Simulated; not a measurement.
# ZnAg3: a relaxation, part 2 of 2

The task: find the equilibrium cell of ZnAg3.

DFT PBEsol, scalar-relativistic, plane waves, PAW. The steps go on from the part before.

## Step 4: Changing settings: occupations.method cold, scf.algorithm density_mixing

Input file input.yaml:

```yaml
crystal:
  lattice:
    - [-1.9911551471, 1.9911551471, 4.0295696831]
    - [1.9911551471, -1.9911551471, 4.0295696831]
    - [1.9911551471, 1.9911551471, -4.0295696831]
  atoms:
    - { symbol: Zn, position: [0.0, 0.0, 0.0] }
    - { symbol: Ag, position: [0.75, 0.25, 0.5] }
    - { symbol: Ag, position: [0.25, 0.75, 0.5] }
    - { symbol: Ag, position: [0.5, 0.5, 0.0] }
basis:
  ecutwfc: 420
kpoints:
  mp_grid: { grid: [14, 14, 14] }
hamiltonian:
  xc: pbesol
scf:
  occupations: { method: cold, width: 0.1 }
  algorithm: density_mixing
output:
  forces: true
  eigenvalues: true
  stress: true
```

The run is started by

```bash
$ dft run input.yaml --threads 2 --pin off --max-ram 5120MiB --backend cpu --events-out ev --progress --plain --runs-dir out
```

Standard output (excerpt; [...] marks lines left out):

```text
Warning: RAYON_NUM_THREADS=2 ignored (pool sized by the plan → 2); use --threads N
[...]
Pseudopotentials: kind: paw
Pseudopotential: Zn, paw, valence charge 12, recommended cutoff 420 eV (normal), Zn.paw
Pseudopotential: Ag, paw, valence charge 19, recommended cutoff 420 eV (normal), Ag.paw
Functional definition: PBEsol
[...]
Crystal: 4 atoms, lattice volume = 63.904 Å³
Basis set: ecut = 420 eV, 1249 PW (Γ), exchange–correlation on 72×72×72 points (8 copies of the dense FFT grid, shifted against one another)
Bands: 42, of which v1, the nominal top of the filled ones, is band 35 counted from 1 (34 counted from 0)
Symmetry: 16 space group operations
Space group: I4/mmm (ITA 139), of the structure as read, at distance tolerance 4.0e-5 Å
k-points: 244 of 2744
[...]
SCF converged after 8 iterations
Stability not checked: this state was not tested for a lower state beside it, because cold or Methfessel-Paxton smearing, or corrected tetrahedra, fill the levels in a way that the test cannot read (fill_not_monotonic; see scf.lower_state_search)
Free energy (F): -25847.794372 eV
[...]
E sigma→0 (E₀):  -25847.794283 eV
Entropy (-TS):   -0.000266 eV (-0.067 meV/atom)
Fermi energy:    16.653046 eV
[...]
--- Forces (eV/Å), atoms counted from 1 ---
  atom   1  Zn    -0.00000000     0.00000000    -0.00000000
  atom   2  Ag    -0.00000000     0.00000000     0.00000000
  atom   3  Ag    -0.00000000     0.00000000     0.00000000
  atom   4  Ag     0.00000000     0.00000000     0.00000000
[...]
--- Stress (GPa, compression-positive) ---
       -0.039502       0.000000       0.000000
        0.000000      -0.039502       0.000000
        0.000000      -0.000000       0.060103
  P = ⅓ Tr σ = -0.0063 GPa (-0.063 kbar)
--- Band table (eV; the first three rows and the last of 244) ---
[...]
```

It took 22 s on 2 threads of Intel Xeon Platinum 8259CL at 2.50GHz (Skylake/Cascade Lake), shared host; peak memory 0.75 GiB.

```
    run     ending       energy change  pressure (GPa)  gap (eV)  force (eV/Å)  cycles  time
 step 3  converged                   0             0.0      0.00          0.00       -  75 s
variant  converged  0.0 meV/atom (σ→0)             0.0      0.00          0.00       8  22 s
```

Changing the smearing and solver hardly moves the energy: 0.0 meV/atom.

## Step 5: Summary of results

This closing draws on all 2 parts. Changes of volume or cell count from the first structure of part 1.

| quantity | value |
| --- | --- |
| relaxed cell (conventional) | a = 3.982 Å, b = 3.982 Å, c = 8.059 Å, α = 90.00°, β = 90.00°, γ = 90.00° |
| space group (0.01 Å) | I4/mmm (No. 139) |
| volume | 15.98 Å³/atom |
| formation energy (elements from runs with the same settings, not shown) | -0.04 eV/atom |
| gap on the mesh | none (metal) |
| step 4, run with occupations.method cold, scf.algorithm density_mixing (against step 3) | 0.0 meV/atom |

The relaxed volume is 3.2 % smaller than at the start.
